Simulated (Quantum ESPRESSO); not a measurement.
**GaAs: zone-centre phonons under several settings**

```xyz
4
Lattice="3.9936 0.0000 0.0000 -1.9968 3.4586 0.0000 0.0000 0.0000 6.5861" Properties=species:S:1:pos:R:3 pbc="T T T"
As    1.9968    1.1529    5.7564
As    0.0000    2.3057    2.4633
Ga    1.9968    1.1529    3.2929
Ga    0.0000    2.3057    6.5860
```

Measurements of this composition are mostly on another form, of space group No. 216.

All runs used Quantum ESPRESSO 7.5; no spin polarisation; occupations smeared at first, fixed for the response.

```csv
level,potentials,k mesh (s: shifted),geometry,cutoff (eV),volume (Å³/atom),pressure (GPa),lowest optical mode without the field (cm⁻¹),highest optical mode without the field (cm⁻¹)
PBE+D2,PseudoDojo 0.4.1 SR PBE standard,4 × 4 × 2s,relaxed cell,1143,22.42,0.0,45,271
BLYP,PseudoDojo 0.4.1 SR PBE standard,4 × 4 × 2s,relaxed cell,1143,24.95,0.3,56,240
LDA,GBRV 1.5 LDA,6 × 6 × 2s,relaxed cell,612,?,0.0,?,?
PBEsol,GBRV 1.5 PBEsol,6 × 6 × 2s,relaxed cell,612,22.62,0.0,53,266
AM05,PseudoDojo 0.4.1 SR PBE standard,6 × 6 × 2s,"given cell, atoms relaxed",1143,22.74,0.0,56,263
```

Q: What stands in the row left open?

A: Volume 22.00 Å³/atom; lowest optical mode without the field 54 cm⁻¹; highest optical mode without the field 272 cm⁻¹.

Caveats: all runs use coarse meshes; the potentials were made for another functional, which shifts forces and pressure (some runs).

For the row left open. Caveat: the k mesh is coarse (spacing up to 0.48 Å⁻¹), so the values aren't converged.

The runs don't all hold the same shells in valence.

Wall-clock times: LDA phonon run, 14 min; PBE+D2 phonon run, 18 min; PBEsol phonon run, 18 min; BLYP phonon run, 24 min; AM05 phonon run, 34 min. They ran on one thread of Arm Neoverse V1 or Arm Neoverse V2. The times give a sense of scale, and aren't a controlled comparison. The hosts were shared with other jobs, which can slow a run.
